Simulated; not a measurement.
# Ta: stress in a strained cell

Aim: deform Ta (equal xy, yz and zx engineering shear strains of +3 %) and compute stress, forces and field gradients with LAPW, PAW and all-electron datasets made for the crystal.

Program: an electronic-structure code. Level of theory: DFT PBEsol, scalar-relativistic. These are calculated values, not measurements.

### Step 1. Starting point

The structure is cubic, space group Fm-3m (No. 225). Conventional cell: a = 4.220 Å, b = 4.220 Å, c = 4.220 Å, α = 90.00°, β = 90.00°, γ = 90.00°. Ta (site symmetry m-3m) is surrounded by 12 Ta at 2.98 Å.

Structure file:

```cif
data_structure
_symmetry_space_group_name_H-M 'P 1'
_symmetry_Int_Tables_number 1
_cell_length_a 2.9840
_cell_length_b 2.9840
_cell_length_c 2.9840
_cell_angle_alpha 60.000
_cell_angle_beta 60.000
_cell_angle_gamma 60.000
_cell_volume 18.79
loop_
_atom_site_label
_atom_site_type_symbol
_atom_site_fract_x
_atom_site_fract_y
_atom_site_fract_z
_atom_site_occupancy
Ta1 Ta 0.00000 0.00000 0.00000 1
```

### Step 2. The deformed structure

Space group Fm-3m before, R-3m after.

### Step 3. All-electron LAPW

The input, input.yaml:

```yaml
crystal:
  lattice:
    - [0.0633, 2.14165, 2.14165]
    - [2.14165, 0.0633, 2.14165]
    - [2.14165, 2.14165, 0.0633]
  atoms:
    - { symbol: Ta, position: [0.0, 0.0, 0.0] }
kpoints:
  mp_grid: { grid: [15, 15, 15] }
  band_path:
    path:
      - [0.0, 0.0, 0.0]
      - [0.5, 0.5, 0.5]
      - [0.2428775097, 0.5, 0.7571224903]
      - [-0.2428775097, 0.2428775097, 0.5]
      - [0.0, 0.0, 0.5]
      - [0.0, 0.0, 0.0]
      - [-0.3714387548, 0.0, 0.3714387548]
      - [0.0, 0.3714387548, 0.6285612452]
      - [0.0, 0.5, 0.5]
    npoints: 5
scf:
  occupations: { method: fermi_dirac, width: 0.08 }
hamiltonian:
  xc: pbesol
  pseudopotentials: { kind: all_electron, lapw: { basis_error: 0.0005 } }
output:
  forces: true
  stress: true
  eigenvalues: true
```

Started as:

```console
$ dft run input.yaml --threads 1 --pin off --max-ram 3072MiB --backend cpu --events-out ev --progress --plain --runs-dir out
```

The log of the run (excerpt; [...] marks lines left out):

```text
LAPW: plane waves up to 8.316 Å⁻¹, error target 5.0e-4 eV per atom; small_component_spin mean_spin; Ta in spheres of 1.470 Å, 37 of its electrons in bands, Dirac shells []
[...]
Pseudopotentials: kind: all_electron
Pseudopotential: Ta, LAPW, valence charge 37, Koelling and Harmon's equation, gaussian nucleus
Functional definition: PBEsol
[...]
Crystal: 1 atoms, lattice volume = 18.775 Å³
Basis set: ecut = 263.46772610179835 eV, 175 PW (Γ), FFT grids on a1−a3, a2−a3, a3, exchange–correlation at level 2
Bands: 23, of which v1, the nominal top of the filled ones, is band 19 counted from 1 (18 counted from 0)
Symmetry: 12 space group operations
Space group: R-3m (ITA 166), of the structure as read, at distance tolerance 2.7e-5 Å
k-points: 344 of 3375
[...]
SCF iter   1: F=—  HF=-424443.283136 eV  |F-HF|=—  |Δ(HF+E_count)|=         —  Δρ=2.85e-2  dr2=9.39e-2  ethr=2.52e-4  ⟨swp⟩=2.9  Hψ=49868  notcnv=0
[...]
the basis was enlarged: its passes take 442.4 KiB over the memory plan, 1 of 1 planned eigensolver slots
[...]
SCF iter   9: F=-424443.106761 eV  HF=-424443.106761 eV  |F-HF|=3.67e-9  |Δ(HF+E_count)|=   3.36e-8  Δρ=7.51e-6  dr2=9.01e-9  ethr=2.87e-10  ⟨swp⟩=2.0  Hψ=23374  notcnv=0
[...]
NSCF: frozen V_eff on 41 k-points
SCF converged after 9 iterations
Free energy (F): -424443.106761 eV
[...]
E sigma→0 (E₀):  -424443.092695 eV
Entropy (-TS):   -0.028131 eV (-28.131 meV/atom)
Fermi energy:    23.876668 eV
[...]
--- Forces (eV/Å), atoms counted from 1 ---
  atom   1  Ta     0.00000000    -0.00000000     0.00000000
[...]
--- Stress (GPa, compression-positive) ---
       -5.839767      -0.743650      -0.743650
       -0.743650      -5.839767      -0.743650
       -0.743650      -0.743650      -5.839767
  P = ⅓ Tr σ = -5.8398 GPa (-58.398 kbar)
--- Band table (eV; the first three rows and the last of 344) ---
  k-point 0: bands = ["-192.3524", "-192.3524", "-192.3329", "-192.3329", "-192.3293", "-43.6430", "-9.7121", "-9.6048", "-9.6048", "4.5683", "4.5687", "4.5687", "4.5721", "4.6272", "4.6272", "4.6400", "15.7706", "23.8289", "24.5574", "24.5574", "27.3590", "27.3590", "36.0313"]
[...]
```

Wall time 32 s (1 thread of Intel Xeon Platinum 8488C (Sapphire Rapids), shared host); peak memory 0.61 GiB.

This run gives: pressure -5.84 GPa; no gap.

### Step 4. Frozen-core PAW

The input, input.yaml:

```yaml
crystal:
  lattice:
    - [0.0633, 2.14165, 2.14165]
    - [2.14165, 0.0633, 2.14165]
    - [2.14165, 2.14165, 0.0633]
  atoms:
    - { symbol: Ta, position: [0.0, 0.0, 0.0] }
kpoints:
  mp_grid: { grid: [15, 15, 15] }
scf:
  occupations: { method: fermi_dirac, width: 0.08 }
hamiltonian:
  xc: pbesol
  pseudopotentials: { kind: paw }
output:
  forces: true
  stress: true
  eigenvalues: true
  efg: { contact_densities: true }
```

Started as:

```console
$ dft run input.yaml --threads 1 --pin off --max-ram 3072MiB --backend cpu --events-out ev --progress --plain --runs-dir out
```

The log of the run (excerpt; [...] marks lines left out):

```text
Ta: output.efg is read without spin–orbit coupling, which moves field gradients at and beside such atoms by some per cent and up to a factor of two; PAW files take it under magnetization.noncollinear and magnetization.spin_orbit
[...]
Pseudopotentials: kind: paw
Pseudopotential: Ta, paw, valence charge 13, recommended cutoff 420 eV (normal)
[... 1 set-up line as earlier in the session ...]
[...]
Crystal: 1 atoms, lattice volume = 18.775 Å³
Basis set: ecut = 420 eV, 345 PW (Γ), exchange–correlation on 48×48×48 points (8 copies of the dense FFT grid, shifted against one another)
Bands: 11, of which v1, the nominal top of the filled ones, is band 7 counted from 1 (6 counted from 0)
[... 2 set-up lines as earlier in the session ...]
k-points: 344 of 3375
[...]
SCF converged after 6 iterations
Free energy (F): -9806.228803 eV
[...]
E sigma→0 (E₀):  -9806.214748 eV
Entropy (-TS):   -0.028111 eV (-28.111 meV/atom)
Fermi energy:    17.961408 eV
[...]
--- Forces (eV/Å), atoms counted from 1 ---
  atom   1  Ta     0.00000000    -0.00000000     0.00000000
[...]
--- Stress (GPa, compression-positive) ---
       -5.837471      -0.770275      -0.770275
       -0.770275      -5.837471      -0.770275
       -0.770275      -0.770275      -5.837471
  P = ⅓ Tr σ = -5.8375 GPa (-58.375 kbar)
--- PAW observables at the nuclei: V_zz in 10²¹ V/m², potentials from the cell's mean, atoms counted from 1 ---
  atom   1  Ta V_zz =    -0.311525   η = 0.0000   by run symmetry: allowed
            electrostatic potential = -14500.363622 V   contact ρ = 8144262.418744 e/Å³
--- Band table (eV; the first three rows and the last of 344) ---
  k-point 0: bands = ["-49.5492", "-15.6175", "-15.5097", "-15.5097", "9.8574", "17.9168", "18.6459", "18.6459", "21.4481", "21.4481", "30.1414"]
[...]
```

It took 4.2 s on 1 thread of Intel Xeon Platinum 8488C (Sapphire Rapids), shared host; peak memory 0.42 GiB.

Result: pressure -5.84 GPa; no gap; Vzz Ta -0.31 (η = 0.00) (10²¹ V/m²).

### Step 5. Datasets made for this crystal

input.yaml: that of step 4 with these lines changed.

```diff
@@ -13,3 +13,3 @@
   xc: pbesol
-  pseudopotentials: { kind: paw }
+  pseudopotentials: { kind: all_electron, datasets: crystal }
 output:
```

Started as:

```console
$ dft run input.yaml --threads 1 --pin off --max-ram 3072MiB --backend cpu --events-out ev --progress --plain --runs-dir out
```

The log of the run (excerpt; [...] marks lines left out):

```text
[...]
Ta: output.efg is read without spin–orbit coupling, which moves field gradients at and beside such atoms by some per cent and up to a factor of two; PAW files take it under magnetization.noncollinear and magnetization.spin_orbit
[...]
[... 1 set-up line as earlier in the session ...]
Pseudopotential: Ta, paw, valence charge 27, recommended cutoff 240 eV (normal), Koelling and Harmon's equation, gaussian nucleus
[... 1 set-up line as earlier in the session ...]
[...]
Crystal: 1 atoms, lattice volume = 18.775 Å³
Basis set: ecut = 240 eV, 169 PW (Γ), exchange–correlation on 32×32×32 points (8 copies of the dense FFT grid, shifted against one another)
Bands: 11, of which v1, the nominal top of the filled ones, is band 7 counted from 1 (6 counted from 0)
[... 2 set-up lines as earlier in the session ...]
k-points: 344 of 3375
[...]
Fermi energy:    23.876616 eV
[...]
  The terms above E_closure are by the made datasets' own strengths, without shells solved beside the bands.
--- Forces (eV/Å), atoms counted from 1 ---
  atom   1  Ta     0.00000000    -0.00000000     0.00000000
[...]
--- Stress (GPa, compression-positive) ---
       -5.839576      -0.743433      -0.743433
       -0.743433      -5.839576      -0.743433
       -0.743433      -0.743433      -5.839576
  P = ⅓ Tr σ = -5.8396 GPa (-58.396 kbar)
  It holds what live shells' own plane waves past their cutoff add
--- PAW observables at the nuclei: V_zz in 10²¹ V/m², potentials from the cell's mean, atoms counted from 1 ---
  atom   1  Ta V_zz =    -0.177901   η = 0.0000   by run symmetry: allowed
            electrostatic potential = -14497.570482 V   contact ρ = 8140283.561866 e/Å³
--- Band table (eV; the first three rows and the last of 344) ---
  k-point 0: bands = ["-43.6433", "-9.7123", "-9.6050", "-9.6050", "15.7707", "23.8288", "24.5574", "24.5574", "27.3589"]
[...]
```

It took 25 s on 1 thread of Intel Xeon Platinum 8488C (Sapphire Rapids), shared host; peak memory 0.8 GiB.

This run gives: pressure -5.84 GPa; no gap; Vzz Ta -0.18 (η = 0.00) (10²¹ V/m²).

### Step 6. Side by side

Stress (GPa, compression positive):

```csv
method,xx,yy,zz,yz,xz,xy
LAPW,-5.84,-5.84,-5.84,-0.74,-0.74,-0.74
PAW,-5.84,-5.84,-5.84,-0.77,-0.77,-0.77
crystal datasets,-5.84,-5.84,-5.84,-0.74,-0.74,-0.74
```

```
          method  pressure (GPa)  Vzz Ta (10²¹ V/m²)  SCF cycles, all passes
            LAPW           -5.84                   –                       9
             PAW           -5.84               -0.31                       6
crystal datasets           -5.84               -0.18                       8
```

### Step 7. What came out

| quantity | value |
| --- | --- |
| pressure | LAPW -5.84, PAW -5.84, crystal datasets -5.84 GPa |
| largest shear or deviatoric stress (LAPW) | 0.74 GPa |

**Reading.** The largest part of the stress beyond the pressure is 0.74 GPa in size. No run of the undeformed cell stands beside it, so the pressure holds what the given cell had before the change. PAW: stress within 0.03 GPa of LAPW. Crystal datasets: stress within 0.01 GPa of LAPW. Spin-orbit coupling is left out, though the cell holds Ta; in elements this heavy it can shift bands and gaps by tenths of an eV.
